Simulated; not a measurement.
# ZrSiRu: one candidate structure, part 2 of 3

Where does ZrSiRu go from the start given, structure reported for this formula (P-62m, No. 189)?

DFT PBE, scalar-relativistic, plane waves, PAW. Earlier steps stand in the parts before.

## (3) Coarse relaxation

Contents of input.yaml:

```yaml
crystal:
  lattice:
    - [6.6837997429, 0.0, 0.0]
    - [-3.3418998714, 5.7883403711, 0.0]
    - [0.0, 0.0, 3.6717]
  atoms:
    - { symbol: Zr, position: [0.58, 0.0, 0.5] }
    - { symbol: Zr, position: [0.42, 0.42, 0.5] }
    - { symbol: Zr, position: [0.0, 0.58, 0.5] }
    - { symbol: Si, position: [0.0, 0.0, 0.5] }
    - { symbol: Si, position: [0.3333333333, 0.6666666667, 0.0] }
    - { symbol: Si, position: [0.6666666667, 0.3333333333, 0.0] }
    - { symbol: Ru, position: [0.248, 0.0, 0.0] }
    - { symbol: Ru, position: [0.752, 0.752, 0.0] }
    - { symbol: Ru, position: [0.0, 0.248, 0.0] }
basis:
  ecutwfc: 420
kpoints:
  mp_grid: { grid: [3, 3, 6] }
hamiltonian:
  xc: pbe
scf:
  occupations: { method: gaussian, width: 0.1 }
  lower_state_search: "off"
output:
  forces: true
  stress: true
  eigenvalues: true
relax:
  adjacent_minimum: "off"
  f_tol: 0.04
  max_steps: 70
  cell: { stress_tol: 0.4 }
```

The run is started by

```
$ dft run input.yaml --threads 1 --pin off --max-ram 2560MiB --backend cpu --events-out ev --progress --plain --runs-dir out
```

The log of the run:

```text
Warning: RAYON_NUM_THREADS=1 ignored (pool sized by the plan → 1); use --threads N
Engine: dft, aarch64-unknown-linux-gnu
Pseudopotentials: kind: paw
Pseudopotential: Zr, paw, valence charge 12, recommended cutoff 420 eV (normal), Zr.paw
Pseudopotential: Si, paw, valence charge 4, recommended cutoff 420 eV (normal), Si.paw
Pseudopotential: Ru, paw, valence charge 16, recommended cutoff 420 eV (normal), Ru.paw
Functional definition: PBE
  parameter kappa = 0.804
  parameter beta = 0.06672455060314922
  exchange = pbe_x(kappa = kappa, mu = beta*pi^2/3)
  correlation = pbe_c(beta = beta)
Crystal: 9 atoms, lattice volume = 142.051 Å³
Basis set: ecut = 420 eV, 2809 PW (Γ), exchange–correlation on 90×90×50 points (8 copies of the dense FFT grid, shifted against one another)
Bands: 58, of which v1, the nominal top of the filled ones, is band 48 counted from 1 (47 counted from 0)
Symmetry: 12 space group operations
Space group: P-62m (ITA 189), of the structure as read, at distance tolerance 5.2e-5 Å
k-points: 12 of 54 (time reversal used)
Non-local potential: Zr, projectors of the file, l = 0: 3, l = 1: 2, l = 2: 2, l = 3: 2
Non-local potential: Si, projectors of the file, l = 0: 2, l = 1: 2, l = 2: 2
Non-local potential: Ru, projectors of the file, l = 0: 3, l = 1: 2, l = 2: 2, l = 3: 1
PAW form: soft (Blöchl's): semilocal exchange-correlation on the pseudo side does not see the compensation charge
PAW one-centre angular grid: Zr, 590 points (default); XC on 64 Gauss nodes
PAW one-centre angular grid: Si, 110 points (default); XC on 64 Gauss nodes
PAW one-centre angular grid: Ru, 590 points (default); XC on 64 Gauss nodes
Initial density: superposition of atomic densities (neutral atoms: chi_scale 0, normalization atom), corrected by the library's trained network
Initial wavefunctions: pseudopotential atomic-orbital guess
Functional: x = pbe(κ = 0.804, μ = 0.2195149727645171), c = pbe(β = 0.06672455060314922)
SCF iter   1: F=—  HF=-32103.437186 eV  |F-HF|=—  |Δ(HF+E_count)|=         —  Δρ=4.33e-3  dr2=3.07e-2  ethr=1.77e-3  ⟨swp⟩=5.9  Hψ=2384  notcnv=0
preconditioner: auto → Kerker (q_TF=auto, 2.556 Å⁻¹)  [metal: Δε(μ)=0.034 eV  Ē_g=5.178 eV  σ=0.100 eV  W_gap=0.19  n_scr=44 (ndim 8)  ℏωp=21.6 eV  f_vac=0.000  D(μ)=5.01/eV (n_scr^D=32)]
SCF iter   2: F=—  HF=-32103.436496 eV  |F-HF|=—  |Δ(HF+E_count)|=   6.90e-4  Δρ=2.08e-3  dr2=7.36e-3  ethr=3.20e-5  ⟨swp⟩=1.9  Hψ=844  notcnv=0
SCF iter   3: F=—  HF=-32103.435517 eV  |F-HF|=—  |Δ(HF+E_count)|=   9.79e-4  Δρ=4.53e-4  dr2=5.76e-4  ethr=7.67e-6  ⟨swp⟩=2.4  Hψ=1018  notcnv=0
SCF iter   4: F=—  HF=-32103.435427 eV  |F-HF|=—  |Δ(HF+E_count)|=   8.92e-5  Δρ=1.16e-4  dr2=3.78e-5  ethr=6.00e-7  ⟨swp⟩=2.2  Hψ=908  notcnv=0
SCF iter   5: F=—  HF=-32103.435455 eV  |F-HF|=—  |Δ(HF+E_count)|=   2.73e-5  Δρ=3.24e-5  dr2=1.40e-6  ethr=3.93e-8  ⟨swp⟩=2.0  Hψ=1100  notcnv=0
SCF iter   6: F=-32103.435455 eV  HF=-32103.435455 eV  |F-HF|=5.72e-9  |Δ(HF+E_count)|=   1.51e-7  Δρ=5.25e-6  dr2=2.59e-8  ethr=1.04e-10  ⟨swp⟩=7.3  Hψ=3200  notcnv=0
SCF 1 converged in 6 iterations: F = -32103.435455 eV  dr2 = 2.59e-8
relax step   1: F+E_penalty+E_count = -32103.43545454 eV  Δ(F+E_penalty+E_count) = +0.000e0 eV  max|allowed force component| = 5.801e-1 eV/Å  Δτ_max = 0.0000 Å  P = +2.978 GPa  Ω = 142.051 Å³  (6 SCF iters, dr2 threshold 1.00e-7 eV, accepted)
Crystal: 9 atoms, lattice volume = 146.734 Å³
Basis set: ecut = 420 eV, 2869 PW (Γ), exchange–correlation on 90×90×50 points (8 copies of the dense FFT grid, shifted against one another)
Initial density: handed on by an earlier stage of this run
Initial wavefunctions: those handed on with the density
iter 1 solved again at ethr=6.28e-4 eV; its pass at ethr=3.10e-3 eV (dr2=6.03e-1 eV) is discarded
SCF iter   1: F=—  HF=-32103.492973 eV  |F-HF|=—  |Δ(HF+E_count)|=         —  Δρ=1.28e-2  dr2=6.09e-1  ethr=6.28e-4  ⟨swp⟩=1.0  Hψ=3182  notcnv=0
preconditioner: auto → Resta (q_TF=auto, 2.542 Å⁻¹)  ε∞=18.7  [insulator: Δε(μ)=0.135 eV  Ē_g=5.055 eV  σ=0.100 eV  W_gap=0.63  n_scr=44 (ndim 8)  ℏωp=21.2 eV  f_vac=0.000  D(μ)=4.81/eV (n_scr^D=32)  ε∞_Penn≈18.7]
SCF iter   2: F=—  HF=-32103.439740 eV  |F-HF|=—  |Δ(HF+E_count)|=   5.32e-2  Δρ=6.11e-3  dr2=1.52e-1  ethr=6.28e-4  ⟨swp⟩=1.0  Hψ=696  notcnv=0
SCF iter   3: F=—  HF=-32103.419906 eV  |F-HF|=—  |Δ(HF+E_count)|=   1.98e-2  Δρ=8.61e-4  dr2=2.39e-3  ethr=1.59e-4  ⟨swp⟩=1.8  Hψ=781  notcnv=0
SCF iter   4: F=—  HF=-32103.419724 eV  |F-HF|=—  |Δ(HF+E_count)|=   1.82e-4  Δρ=2.09e-4  dr2=5.93e-5  ethr=2.49e-6  ⟨swp⟩=2.2  Hψ=1331  notcnv=0
SCF iter   5: F=—  HF=-32103.419610 eV  |F-HF|=—  |Δ(HF+E_count)|=   1.14e-4  Δρ=4.60e-5  dr2=5.73e-6  ethr=6.18e-8  ⟨swp⟩=2.0  Hψ=1033  notcnv=0
SCF iter   6: F=-32103.419609 eV  HF=-32103.419609 eV  |F-HF|=6.35e-8  |Δ(HF+E_count)|=   8.51e-7  Δρ=8.74e-6  dr2=1.28e-7  ethr=9.37e-10  ⟨swp⟩=7.7  Hψ=2944  notcnv=0
SCF 2 converged in 6 iterations: F = -32103.419609 eV  dr2 = 1.28e-7
relax step   2: F+E_penalty+E_count = -32103.41960916 eV  Δ(F+E_penalty+E_count) = +1.585e-2 eV  max|allowed force component| = 4.675e-1 eV/Å  Δτ_max = 0.0570 Å  P = -2.627 GPa  Ω = 146.734 Å³  energy of the carried Pulay correction = -1.279e-3 eV  (6 SCF iters, dr2 threshold 9.00e-7 eV, rejected (line search))
Crystal: 9 atoms, lattice volume = 144.609 Å³
Basis set: ecut = 420 eV, 2833 PW (Γ), exchange–correlation on 90×90×50 points (8 copies of the dense FFT grid, shifted against one another)
iter 1 solved again at ethr=1.17e-4 eV; its pass at ethr=3.10e-3 eV (dr2=1.12e-1 eV) is discarded
SCF iter   1: F=—  HF=-32103.513778 eV  |F-HF|=—  |Δ(HF+E_count)|=         —  Δρ=5.89e-3  dr2=1.12e-1  ethr=1.17e-4  ⟨swp⟩=1.2  Hψ=3505  notcnv=0
preconditioner: auto → Kerker (q_TF=auto, 2.548 Å⁻¹)  [metal: Δε(μ)=0.027 eV  Ē_g=5.066 eV  σ=0.100 eV  W_gap=0.15  n_scr=44 (ndim 8)  ℏωp=21.4 eV  f_vac=0.000  D(μ)=4.63/eV (n_scr^D=32)]
SCF iter   2: F=—  HF=-32103.504188 eV  |F-HF|=—  |Δ(HF+E_count)|=   9.59e-3  Δρ=2.92e-3  dr2=3.20e-2  ethr=1.17e-4  ⟨swp⟩=1.0  Hψ=696  notcnv=0
SCF iter   3: F=—  HF=-32103.499894 eV  |F-HF|=—  |Δ(HF+E_count)|=   4.29e-3  Δρ=4.95e-4  dr2=1.41e-3  ethr=3.33e-5  ⟨swp⟩=1.4  Hψ=724  notcnv=0
SCF iter   4: F=—  HF=-32103.499623 eV  |F-HF|=—  |Δ(HF+E_count)|=   2.71e-4  Δρ=1.36e-4  dr2=3.63e-5  ethr=1.47e-6  ⟨swp⟩=2.0  Hψ=1211  notcnv=0
SCF iter   5: F=—  HF=-32103.499609 eV  |F-HF|=—  |Δ(HF+E_count)|=   1.37e-5  Δρ=3.05e-5  dr2=1.60e-6  ethr=3.79e-8  ⟨swp⟩=2.0  Hψ=1044  notcnv=0
SCF iter   6: F=—  HF=-32103.499611 eV  |F-HF|=—  |Δ(HF+E_count)|=   1.74e-6  Δρ=7.00e-6  dr2=6.91e-8  ethr=1.67e-9  ⟨swp⟩=2.2  Hψ=1074  notcnv=0
SCF iter   7: F=-32103.499611 eV  HF=-32103.499611 eV  |F-HF|=2.70e-9  |Δ(HF+E_count)|=   1.35e-8  Δρ=1.65e-6  dr2=4.56e-9  ethr=6.00e-12  ⟨swp⟩=5.6  Hψ=2817  notcnv=0
SCF 3 converged in 7 iterations: F = -32103.499611 eV  dr2 = 4.56e-9
relax step   3: F+E_penalty+E_count = -32103.49961072 eV  Δ(F+E_penalty+E_count) = -6.416e-2 eV  max|allowed force component| = 4.532e-2 eV/Å  Δτ_max = 0.0324 Å  P = -0.437 GPa  Ω = 144.609 Å³  energy of the carried Pulay correction = -7.038e-4 eV  (7 SCF iters, accepted)
Crystal: 9 atoms, lattice volume = 144.359 Å³
iter 1 solved again at ethr=8.72e-7 eV; its pass at ethr=3.10e-3 eV (dr2=8.37e-4 eV) is discarded
SCF iter   1: F=—  HF=-32103.500692 eV  |F-HF|=—  |Δ(HF+E_count)|=         —  Δρ=5.59e-4  dr2=8.37e-4  ethr=8.72e-7  ⟨swp⟩=2.0  Hψ=2929  notcnv=0
preconditioner: auto → Kerker (q_TF=auto, 2.549 Å⁻¹)  [metal: Δε(μ)=0.047 eV  Ē_g=5.093 eV  σ=0.100 eV  W_gap=0.26  n_scr=44 (ndim 8)  ℏωp=21.4 eV  f_vac=0.000  D(μ)=4.64/eV (n_scr^D=32)]
SCF iter   2: F=—  HF=-32103.500607 eV  |F-HF|=—  |Δ(HF+E_count)|=   8.52e-5  Δρ=2.44e-4  dr2=1.58e-4  ethr=8.72e-7  ⟨swp⟩=1.1  Hψ=697  notcnv=0
SCF iter   3: F=—  HF=-32103.500580 eV  |F-HF|=—  |Δ(HF+E_count)|=   2.67e-5  Δρ=5.53e-5  dr2=7.99e-6  ethr=1.64e-7  ⟨swp⟩=1.7  Hψ=757  notcnv=0
iter 4 did not close the SCF: its close was put off for the readings that it lacked (scf_convergence_deferred on its scf_iter line)
SCF iter   4: F=-32103.500578 eV  HF=-32103.500578 eV  |F-HF|=1.50e-7  |Δ(HF+E_count)|=   1.88e-6  Δρ=1.19e-5  dr2=2.44e-7  ethr=8.32e-9  ⟨swp⟩=2.0  Hψ=943  notcnv=0
iter 5 did not close the SCF: its close was put off for the readings that it lacked (scf_convergence_deferred on its scf_iter line)
SCF iter   5: F=-32103.500578 eV  HF=-32103.500578 eV  |F-HF|=4.72e-9  |Δ(HF+E_count)|=   5.00e-8  Δρ=2.78e-6  dr2=8.70e-9  ethr=2.54e-10  ⟨swp⟩=2.0  Hψ=1278  notcnv=0
SCF iter   6: F=-32103.500578 eV  HF=-32103.500578 eV  |F-HF|=2.62e-10  |Δ(HF+E_count)|=   1.30e-9  Δρ=5.92e-7  dr2=5.79e-10  ethr=9.06e-12  ⟨swp⟩=1.0  Hψ=1659  notcnv=0
SCF 4 converged in 6 iterations: F = -32103.500578 eV  dr2 = 5.79e-10
relax step   4: F+E_penalty+E_count = -32103.50057786 eV  Δ(F+E_penalty+E_count) = -9.671e-4 eV  max|allowed force component| = 2.721e-2 eV/Å  Δτ_max = 0.0022 Å  P = -0.113 GPa  Ω = 144.359 Å³  energy of the carried Pulay correction = -6.353e-4 eV  (6 SCF iters, dr2 threshold 9.00e-7 eV, accepted)
Initial wavefunctions: pseudopotential atomic-orbital guess (no wavefunctions were taken with the density)
iter 1 solved again at ethr=2.87e-7 eV; its pass at ethr=3.10e-3 eV (dr2=2.75e-4 eV) is discarded
SCF iter   1: F=—  HF=-32103.501166 eV  |F-HF|=—  |Δ(HF+E_count)|=         —  Δρ=3.19e-5  dr2=1.84e-7  ethr=2.87e-7  ⟨swp⟩=3.0  Hψ=4031  notcnv=0
eigensolver tolerance schedule: the retry pair's looser diagonalisation over-reported the residual by 1492.84 of it (diagonalisation noise at 0.16 of the residual, at the tolerance the schedule requests for it); recorded, not acted on — ethr = c·dr2/N_el stays at c = 1.0e-1
preconditioner: auto → Kerker (q_TF=auto, 2.549 Å⁻¹)  [metal: Δε(μ)=0.047 eV  Ē_g=5.094 eV  σ=0.100 eV  W_gap=0.26  n_scr=44 (ndim 8)  ℏωp=21.4 eV  f_vac=0.000  D(μ)=4.64/eV (n_scr^D=32)]
SCF iter   2: F=—  HF=-32103.501172 eV  |F-HF|=—  |Δ(HF+E_count)|=   5.54e-6  Δρ=1.67e-5  dr2=4.70e-8  ethr=1.92e-10  ⟨swp⟩=2.2  Hψ=1283  notcnv=0
iter 3 did not close the SCF: its close was put off for the readings that it lacked (scf_convergence_deferred on its scf_iter line)
SCF iter   3: F=-32103.501172 eV  HF=-32103.501172 eV  |F-HF|=7.20e-10  |Δ(HF+E_count)|=   2.62e-7  Δρ=1.24e-6  dr2=4.67e-10  ethr=4.90e-11  ⟨swp⟩=2.0  Hψ=1262  notcnv=0
iter 4 did not close the SCF: its close was put off for the readings that it lacked (scf_convergence_deferred on its scf_iter line)
SCF iter   4: F=-32103.501172 eV  HF=-32103.501172 eV  |F-HF|=7.28e-12  |Δ(HF+E_count)|=  8.00e-10  Δρ=2.70e-7  dr2=4.96e-11  ethr=1.00e-12  ⟨swp⟩=2.3  Hψ=1284  notcnv=0
iter 5 did not close the SCF: its close was put off for the readings that it lacked (scf_convergence_deferred on its scf_iter line)
SCF iter   5: F=-32103.501172 eV  HF=-32103.501172 eV  |F-HF|=1.09e-11  |Δ(HF+E_count)|=  2.55e-11  Δρ=8.85e-8  dr2=5.94e-12  ethr=1.00e-12  ⟨swp⟩=1.0  Hψ=696  notcnv=0
iter 6 did not close the SCF: its close was put off for the readings that it lacked (scf_convergence_deferred on its scf_iter line)
SCF iter   6: F=-32103.501172 eV  HF=-32103.501172 eV  |F-HF|=3.64e-12  |Δ(HF+E_count)|=  3.64e-12  Δρ=1.60e-8  dr2=3.36e-13  ethr=1.00e-12  ⟨swp⟩=1.0  Hψ=696  notcnv=0
SCF iter   7: F=-32103.501172 eV  HF=-32103.501172 eV  |F-HF|=1.09e-11  |Δ(HF+E_count)|=    0.00e0  Δρ=2.20e-9  dr2=1.31e-14  ethr=1.00e-12  ⟨swp⟩=1.1  Hψ=1451  notcnv=0
SCF 5 converged in 7 iterations: F = -32103.501172 eV  dr2 = 1.31e-14
relax step   5: F+E_penalty+E_count = -32103.50117223 eV  Δ(F+E_penalty+E_count) = -5.944e-4 eV  max|allowed force component| = 2.721e-2 eV/Å  Δτ_max = 0.0000 Å  P = -0.113 GPa  Ω = 144.359 Å³  stress off target by 2.70e-1 GPa  SCF on the basis re-selected at this cell (its energy is not comparable with the rows above)  (7 SCF iters)
basis re-selected at this cell: Δ(F+E_penalty+E_count) = -5.944e-4 eV, ΔP = -0.000 GPa vs the last step (what re-selecting the basis moved, of the pressure what is left beyond the Pulay correction that the steps carried, after the strain that the cell walked since its last selection, with what the two solves' SCF thresholds leave and, on support functions, any second-order correction that the steps lacked; it is no measure of the basis error at this ecutwfc). This SCF's stress stands 2.70e-1 GPa from its target on what of the cell is left free (relax.cell.stress_tol is 4.00e-1 GPa) and its largest allowed force component is 2.72e-2 eV/Å (relax.f_tol is 4.00e-2 eV/Å): within both
SCF converged after 7 iterations
Free energy (F): -32103.501172 eV
Harris-Foulkes:  -32103.501172 eV  (|F-HF|=1.09e-11)
Internal energy: -32103.477986 eV  (E = F + TS)
E sigma→0 (E₀):  -32103.489579 eV
Entropy (-TS):   -0.023186 eV (-2.576 meV/atom)
Fermi energy:    16.599206 eV
--- Per-component energies (eV) ---
  E_band       = -561.886092
  E_kinetic    = 2676.159078
  E_local      = -7267.780733  (includes V_loc(G=0)·N_el)
  E_nonlocal   = 1343.500660
  E_hartree    = 2520.916121
  E_xc         = -1230.530961
  E_vxc        = -1441.811954  (∫ρ·V_xc dr)
  E_paw        = -20782.709256  (= ΣΔE_a)
  E_vpaw       = -913.784945  (= ΣTr[D̂ρ^β])
  E_aug_tail   = -0.000431  (compensation charges beyond the density's cutoff)
  E_ewald      = -9363.032463
  E_smearing   = -0.023186  (= −TS)
  E_closure    = 0.000000  (closes the sum)
  Σ components = -32103.501172   (vs F -32103.501172, Δ=0.00e0)
--- Forces (eV/Å), atoms counted from 1 ---
  atom   1  Zr    -0.00020035     0.00000000    -0.00000000
  atom   2  Zr     0.00010017     0.00017351     0.00000000
  atom   3  Zr     0.00010017    -0.00017351    -0.00000000
  atom   4  Si    -0.00000000     0.00000000    -0.00000000
  atom   5  Si     0.00000000     0.00000000    -0.00000000
  atom   6  Si    -0.00000000     0.00000000    -0.00000000
  atom   7  Ru    -0.02720698     0.00000000    -0.00000000
  atom   8  Ru     0.01360349     0.02356194    -0.00000000
  atom   9  Ru     0.01360349    -0.02356194    -0.00000000
  max |Σ_I F_I| component: 9.71e-17 eV/Å
--- Stress (GPa, compression-positive) ---
       -0.034937      -0.000000       0.000000
       -0.000000      -0.034937       0.000000
        0.000000       0.000000      -0.270035
  P = ⅓ Tr σ = -0.1133 GPa (-1.133 kbar)
--- Band table (eV; the first three rows and the last of 12) ---
  k-point 0: bands = ["-56.0218", "-55.9984", "-55.9984", "-32.3814", "-32.3569", "-32.3569", "-26.2672", "-26.1080", "-26.1080", "-25.9946", "-25.9946", "-25.9609", "-25.9565", "-25.9267", "-25.9267", "-10.6150", "-10.5188", "-10.5188", "-10.4198", "-10.4029", "-10.3844", "-10.3844", "-10.3040", "-10.3040", "6.2827", "7.8563", "8.8435", "11.5625", "11.5625", "11.9344", "11.9814", "11.9814", "12.4750", "13.1791", "13.1791", "13.2460", "13.9430", "13.9430", "13.9995", "14.1619", "14.1619", "14.6460", "14.6460", "14.9649", "14.9649", "16.3005", "16.7050", "16.7050", "16.7355", "16.9802", "17.0221", "17.6126", "17.6126", "18.1917", "18.1917", "18.7139", "18.9467", "19.3301"]
  k-point 1: bands = ["-56.0216", "-55.9983", "-55.9983", "-32.3796", "-32.3546", "-32.3546", "-26.2665", "-26.1084", "-26.1084", "-25.9941", "-25.9941", "-25.9608", "-25.9604", "-25.9315", "-25.9315", "-10.6083", "-10.5135", "-10.5135", "-10.4636", "-10.4197", "-10.4197", "-10.4008", "-10.3007", "-10.3007", "6.6022", "8.0025", "8.7057", "11.8156", "11.8156", "11.8378", "12.2179", "12.2179", "12.4120", "13.2473", "13.2473", "13.3149", "13.5719", "13.5719", "13.8222", "13.8222", "13.8853", "14.6352", "14.6352", "15.3422", "15.3799", "15.3799", "16.3395", "17.1175", "17.1175", "17.1399", "17.3593", "17.5212", "17.5212", "18.2046", "18.2046", "18.3821", "18.8815", "18.8815"]
  k-point 2: bands = ["-56.0213", "-55.9980", "-55.9980", "-32.3760", "-32.3500", "-32.3500", "-26.2652", "-26.1094", "-26.1094", "-25.9931", "-25.9931", "-25.9693", "-25.9596", "-25.9410", "-25.9410", "-10.5948", "-10.5498", "-10.5032", "-10.5032", "-10.4893", "-10.4893", "-10.3967", "-10.2942", "-10.2942", "7.3927", "8.3165", "8.4445", "11.6310", "11.8826", "12.2360", "12.2360", "12.3475", "12.3475", "12.9559", "12.9559", "13.4568", "13.6729", "13.9060", "13.9060", "14.0309", "14.0309", "14.5710", "14.5710", "14.7982", "15.5881", "15.5881", "15.7081", "16.5633", "16.8523", "16.8523", "17.1403", "18.0001", "18.0001", "18.1521", "18.1521", "18.4918", "18.4918", "18.6085"]
  k-point 11: bands = ["-56.0210", "-55.9978", "-55.9978", "-32.3607", "-32.3607", "-32.3481", "-26.2640", "-26.1089", "-26.1089", "-25.9944", "-25.9944", "-25.9771", "-25.9581", "-25.9439", "-25.9439", "-10.5548", "-10.5548", "-10.5304", "-10.5107", "-10.5107", "-10.4654", "-10.3747", "-10.3747", "-10.3273", "7.9271", "8.4656", "8.4656", "10.5973", "11.6954", "11.6954", "12.7570", "12.8205", "12.8205", "13.1762", "13.1762", "13.3295", "13.9700", "14.2031", "14.2031", "14.3678", "14.4977", "14.4977", "14.6760", "14.7908", "14.7908", "15.2941", "15.2941", "15.5833", "15.9125", "15.9125", "17.0589", "18.4353", "18.8613", "18.9545", "18.9545", "19.0071", "19.0071", "19.8810"]
--- Relaxed structure (4 steps of the walk, 3 accepted, 1 SCFs on fresh bases) ---
  F+E_penalty+E_count = -32103.50117223 eV   max|allowed force component| = 2.721e-2 eV/Å   (the final SCF, on the basis selected at the relaxed cell)
  cell:  # Å, volume = 144.3586 Å³
    - [6.709698841514042, -2.897933490362177e-11, -1.5198238049264916e-18]
    - [-3.3548494207319237, 5.810769648508669, 7.599119024575615e-19]
    - [-8.349048863268243e-19, 2.2340793837184698e-34, 3.7025934340541182]
  atoms:
    - { symbol: Zr, position: [0.585177094577284, 2.22599620947278e-19, 0.5] }
    - { symbol: Zr, position: [0.4148229054227157, 0.41482290542271577, 0.5] }
    - { symbol: Zr, position: [6.221627125521701e-20, 0.585177094577284, 0.5] }
    - { symbol: Si, position: [1.4140144906514534e-20, -4.162398902886075e-21, 0.5] }
    - { symbol: Si, position: [0.33333333333333326, 0.6666666666666665, -1.134336814859746e-34] }
    - { symbol: Si, position: [0.6666666666666665, 0.3333333333333332, -7.222237291452134e-35] }
    - { symbol: Ru, position: [0.24373305242211002, -1.43268410320085e-19, 1.4372506922863057e-19] }
    - { symbol: Ru, position: [0.7562669475778896, 0.7562669475778898, -7.18625346148528e-20] }
    - { symbol: Ru, position: [-2.7175213891092535e-39, 0.24373305242211002, -7.186253461377763e-20] }
```

Run time: 45 s. Hardware: 1 thread of Arm Neoverse V2, shared host; peak memory 0.41 GiB.

The steps of the relaxation:

```
step  energy from step 1 (eV/cell)  largest force component (eV/Å)  pressure (GPa)  volume (Å³)
   1                        0.0000                          0.5801            2.98       142.05
   2                        0.0158                          0.4675           -2.63       146.73
   3                       -0.0642                          0.0453           -0.44       144.61
   4                       -0.0651                          0.0272           -0.11       144.36
   5                       -0.0657                          0.0272           -0.11       144.36
```

Step 1 is the start. Step 5 repeats the geometry before it on a plane-wave basis chosen anew for that cell, so its energy need not be comparable with the rows above. Step 2 was tried and not accepted.

|  | before | after | change |
| --- | --- | --- | --- |
| a (Å) | 6.684 | 6.710 | +0.4 % |
| b (Å) | 6.684 | 6.710 | +0.4 % |
| c (Å) | 3.672 | 3.703 | +0.8 % |
| volume (Å³/atom) | 15.78 | 16.04 | +1.6 % |
| shortest distance (Å) | 2.473 | 2.470 | -0.1 % |
| space group (0.01 Å) | P-62m | P-62m | same |

The run keeps the 12 symmetry operations of the start, so it could not have lowered the symmetry.

(Continued in part 3 of 3.)
